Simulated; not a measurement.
# SbH+ (quartet): one geometry, many settings at distance Sb1–H2 = 2.094 Å

Aim: run SbH+ (quartet) at one geometry under a spread of methods and options, and see what each costs and gives.

Method: the settings change from run to run; program: unnamed code, Gaussian basis.

17 further runs of the same task are left out: 15 that didn't finish, 2 set aside as unsound or not needed. Runs told in other sessions of the task aren't counted.

**1. What is computed**

The geometry derives from a PBE0/def2-TZVP stationary point (not a proven minimum). One bond is set to the value named and the two fragments are kept rigid. No spin-orbit coupling is included. Elements past krypton take def2 core potentials.

2 atoms, charge 1, spin multiplicity 4.

Atoms are counted from 1 here; the program's logs count them from 0.

Bond lengths: Sb1–H2 2.094 Å.

As a file:

```
Sb    0.00000    0.00000    0.00000
H     0.00000    0.00000    2.09400
```

**2. CASSCF(3,8)/def2-SVPD**

in.yaml reads:

```yaml
crystal:
  periodic: [false, false, false]
  atoms:
    - {symbol: Sb, position_ang: [0.000000, 0.000000, 0.000000]}
    - {symbol: H, position_ang: [0.000000, 0.000000, 2.094000]}
basis:
  gaussian: {orbitals: def2-SVPD}
total_charge: 1
magnetization: {spin_polarized: false, initial_magnetization: 3}
correlation: {active_space: {window: {electrons: 3, orbitals: 8}, states: [{multiplicity: 4, weights: [0.5, 1, 1]}], root: 2}}
```

The run is started by

```console
$ dft run in.yaml --threads 1 --pin off --events-out ev --progress --plain --max-ram 2393MiB
```

Log:

```text
Functional definition: HF
  name "HF"
  cite "Fock, Z. Phys. 61, 126 (1930) doi:10.1007/BF01340294"
  parent pbe
  exchange = exact_x
  correlation = 0
850 factors; integrals over basis functions are off by at most 1.9e-7 eV
mean field evaluation 1: about -6515.5961 eV, gradient 6.6e0 eV
mean field evaluation 2: about -6515.6043 eV, gradient 6.6e0 eV
mean field evaluation 4: about -6516.1421 eV, gradient 1.3e0 eV
mean field evaluation 8: about -6516.2148 eV, gradient 3.3e-1 eV
mean field evaluation 16: about -6516.2180 eV, gradient 2.4e-6 eV
mean field -6516.21803915 eV, -239.4665960874 hartree, gradient 2.4e-6 eV, S^2 3.750000; 0 other end points of the search recorded, 0 dependent functions left out
reference -6516.21803915 eV, -239.4665960874 hartree; 13, 10 occupied and 27, 30 virtual orbitals, 850 factors
state -6516.23025550 eV, -239.4670450302 hartree
state -6514.08684880 eV, -239.3882762869 hartree
state -6514.08684880 eV, -239.3882762869 hartree
Total energy: -6514.08684880 eV, -239.3882762869 hartree
```

It took 1.6 s on 1 thread of Arm Neoverse V2, shared host.

From the report: 56 determinants; active occupations (of the averaged states) 1.00, 0.80, 0.60, 0.60, 0.00, 0.00, 0.00, 0.00.

**3. BCCD(T) on UHF/def2-SVP**

in.yaml reads:

```yaml
crystal:
  periodic: [false, false, false]
  atoms:
    - {symbol: Sb, position_ang: [0.000000, 0.000000, 0.000000]}
    - {symbol: H, position_ang: [0.000000, 0.000000, 2.094000]}
basis:
  gaussian: {orbitals: def2-SVP}
total_charge: 1
magnetization: {spin_polarized: true, initial_magnetization: 3}
correlation: {method: bccd_t, electrons: all}
output: {forces: true}
```

Same command.

Log, cut to the lines that bear on the results:

```text
Functional definition: HF
  name "HF"
  cite "Fock, Z. Phys. 61, 126 (1930) doi:10.1007/BF01340294"
  parent pbe
[...]
385 factors; integrals over basis functions are off by at most 8.0e-4 eV
[...]
mean field -6516.31891353 eV, -239.4703031527 hartree, gradient 3.1e-6 eV, S^2 3.769334; 1 other end points of the search recorded, 0 dependent functions left out
determinant -6516.31891353 eV, -239.4703031527 hartree, with singles and doubles -6518.73503780 eV, -239.5590940819 hartree
determinant -6514.07109396 eV, -239.3876973069 hartree, with singles and doubles -6516.37107382 eV, -239.4722200078 hartree
reference -6516.31891353 eV, -239.4703031527 hartree; 13, 10 occupied and 18, 21 virtual orbitals, 385 factors
second order -1.99375082 eV of doubles, -0.00000000 eV of singles
cycle   1  -2.42084153 eV  change   -2.5e-1 eV  update   1.2e-2
[...]
cycle  11  -2.42343018 eV  change    1.1e-6 eV  update   7.1e-7
perturbative correction -0.05448719 eV, -0.0020023674 hartree
[...]
Total energy: -6518.79683090 eV, -239.5613649364 hartree
Atom 0 at     0.000000     0.000000     0.000000 Å, force    -0.000000     0.000000     0.768565 eV/Å
Atom 1 at     0.000000     0.000000     2.094000 Å, force    -0.000000    -0.000000    -0.768565 eV/Å
Dipole moment:     0.000000    -0.000000     0.282974 e Å
```

It took 3.8 s on 1 thread of Arm Neoverse V2, shared host.

From the report: ⟨S²⟩ of the determinant 3.769 (pure quartet: 3.75); correlation -2.4779 eV; largest double amplitude 0.10.

**4. BCCD(T) on UHF/def2-TZVPP**

in.yaml reads:

```yaml
crystal:
  periodic: [false, false, false]
  atoms:
    - {symbol: Sb, position_ang: [0.000000, 0.000000, 0.000000]}
    - {symbol: H, position_ang: [0.000000, 0.000000, 2.094000]}
basis:
  gaussian: {orbitals: def2-TZVPP}
total_charge: 1
magnetization: {spin_polarized: true, initial_magnetization: 3}
hamiltonian: {pseudopotentials: {relativity: none}}
correlation: {method: bccd_t, electrons: outside_noble_gas}
```

Launched as before.

Log, cut to the lines that bear on the results:

```text
Functional definition: HF
  name "HF"
  cite "Fock, Z. Phys. 61, 126 (1930) doi:10.1007/BF01340294"
  parent pbe
[...]
538 factors; integrals over basis functions are off by at most 1.2e-3 eV
[...]
mean field -6516.51918865 eV, -239.4776631277 hartree, gradient 2.5e-6 eV, S^2 3.769234; 1 other end points of the search recorded, 0 dependent functions left out
determinant -6516.51918865 eV, -239.4776631277 hartree, with singles and doubles -6518.40549580 eV, -239.5469836366 hartree
determinant -6514.25137550 eV, -239.3943225313 hartree, with singles and doubles -6516.00920226 eV, -239.4589214735 hartree
9 core orbitals not correlated: weight in the atoms' cores, before any rotation towards them, 1.000 or more for the frozen orbitals, at most 0.000 for the correlated occupied ones
reference -6516.51918865 eV, -239.4776631277 hartree; 4, 1 occupied and 51, 54 virtual orbitals, 538 factors
second order -1.44965051 eV of doubles, -0.00000000 eV of singles
cycle   1  -1.87196355 eV  change   -1.5e-1 eV  update   1.7e-2
[...]
cycle   9  -1.87749735 eV  change    1.6e-6 eV  update   4.1e-6
perturbative correction -0.05959105 eV, -0.0021899307 hartree
Total energy: -6518.45627705 eV, -239.5488498133 hartree
```

Wall time 1.7 s (1 thread of Arm Neoverse V2, shared host).

From the report: ⟨S²⟩ of the determinant 3.769 (pure quartet: 3.75); correlation -1.9371 eV; largest double amplitude 0.10.

**5. CISDT/def2-mTZVP**

in.yaml reads:

```yaml
crystal:
  periodic: [false, false, false]
  atoms:
    - {symbol: Sb, position_ang: [0.000000, 0.000000, 0.000000]}
    - {symbol: H, position_ang: [0.000000, 0.000000, 2.094000]}
basis:
  gaussian: {orbitals: def2-mTZVP}
total_charge: 1
magnetization: {spin_polarized: false, initial_magnetization: 3}
correlation: {active_space: {ras: {orbitals: [1, 3, 26], electrons: 5, max_holes: 3, max_particles: 3}, fixed_orbitals: true}}
```

Launched as before.

Log:

```text
Functional definition: HF
  name "HF"
  cite "Fock, Z. Phys. 61, 126 (1930) doi:10.1007/BF01340294"
  parent pbe
  exchange = exact_x
  correlation = 0
449 factors; integrals over basis functions are off by at most 2.0e-4 eV
mean field evaluation 1: about -6515.5795 eV, gradient 7.7e0 eV
mean field evaluation 2: about -6515.5824 eV, gradient 7.7e0 eV
mean field evaluation 4: about -6516.1754 eV, gradient 1.3e0 eV
mean field evaluation 8: about -6516.2599 eV, gradient 7.3e-2 eV
mean field -6516.25997218 eV, -239.4681370981 hartree, gradient 1.8e-6 eV, S^2 3.750000; 0 other end points of the search recorded, 0 dependent functions left out
reference -6516.25997218 eV, -239.4681370981 hartree; 13, 10 occupied and 26, 29 virtual orbitals, 449 factors
state -6518.02577070 eV, -239.5330289965 hartree
Total energy: -6518.02577070 eV, -239.5330289965 hartree
```

It took 1.6 s on 1 thread of Arm Neoverse V2, shared host.

From the report: 25,702 determinants.

**6. CISD/def2-SVPD**

in.yaml reads:

```yaml
crystal:
  periodic: [false, false, false]
  atoms:
    - {symbol: Sb, position_ang: [0.000000, 0.000000, 0.000000]}
    - {symbol: H, position_ang: [0.000000, 0.000000, 2.094000]}
basis:
  gaussian: {orbitals: def2-SVPD, point_charges: [{charge: 1.00, position_ang: [2.967, 0.993, 0.210]}]}
total_charge: 1
magnetization: {spin_polarized: false, initial_magnetization: 3}
correlation: {active_space: {ras: {orbitals: [10, 3, 27], electrons: 23, max_holes: 2, max_particles: 2}, fixed_orbitals: true}}
accuracy: high
output: {forces: true}
```

Launched as before.

Log, cut to the lines that bear on the results:

```text
Functional definition: HF
  name "HF"
  cite "Fock, Z. Phys. 61, 126 (1930) doi:10.1007/BF01340294"
  parent pbe
[...]
888 factors; integrals over basis functions are off by at most 3.1e-9 eV
[...]
mean field -6512.38877049 eV, -239.3258730599 hartree, gradient 2.1e-8 eV, S^2 3.750000; 0 other end points of the search recorded, 0 dependent functions left out
reference -6512.38877049 eV, -239.3258730599 hartree; 13, 10 occupied and 27, 30 virtual orbitals, 888 factors
state -6514.99510823 eV, -239.4216542052 hartree
[...]
Total energy: -6514.99510823 eV, -239.4216542052 hartree
Atom 0 at     0.000000     0.000000     0.000000 Å, force    -0.527238    -0.176457     0.546334 eV/Å
Atom 1 at     0.000000     0.000000     2.094000 Å, force    -0.081363    -0.027231    -0.531987 eV/Å
Dipole moment:    -0.478158    -0.160031     0.303684 e Å
```

Wall time 98 s (1 thread of Arm Neoverse V2, shared host); peak memory 0.27 GiB.

From the report: 948,730 determinants.

**7. The runs in one table**

| level | correlated | functions | energy (eV) | time |
| --- | --- | --- | --- | --- |
| CASSCF(3,8)/def2-SVPD (excited root 2 of an average) |  | 40 | -6514.0868 | 1.6 s |
| BCCD(T) on UHF/def2-SVP | all | 31 | -6518.7968 | 3.8 s |
| BCCD(T) on UHF/def2-TZVPP | outside noble gas | 64 | -6518.4563 | 1.7 s |
| CISDT/def2-mTZVP | outside noble gas | 39 | -6518.0258 | 1.6 s |
| CISD/def2-SVPD (beside a point charge) | all | 40 | -6514.9951 | 98 s |

**8. What came out**

```
quantity                                         value
    runs                                             5
quickest                       CISDT/def2-mTZVP, 1.6 s
 slowest  CISD/def2-SVPD (beside a point charge), 98 s
```

What this shows: Total energies in different bases, with other cores or another treatment of relativity can't be set against each other. CISD/def2-SVPD (beside a point charge) took 63 times as long as CISDT/def2-mTZVP; the jobs differ in more than the method.
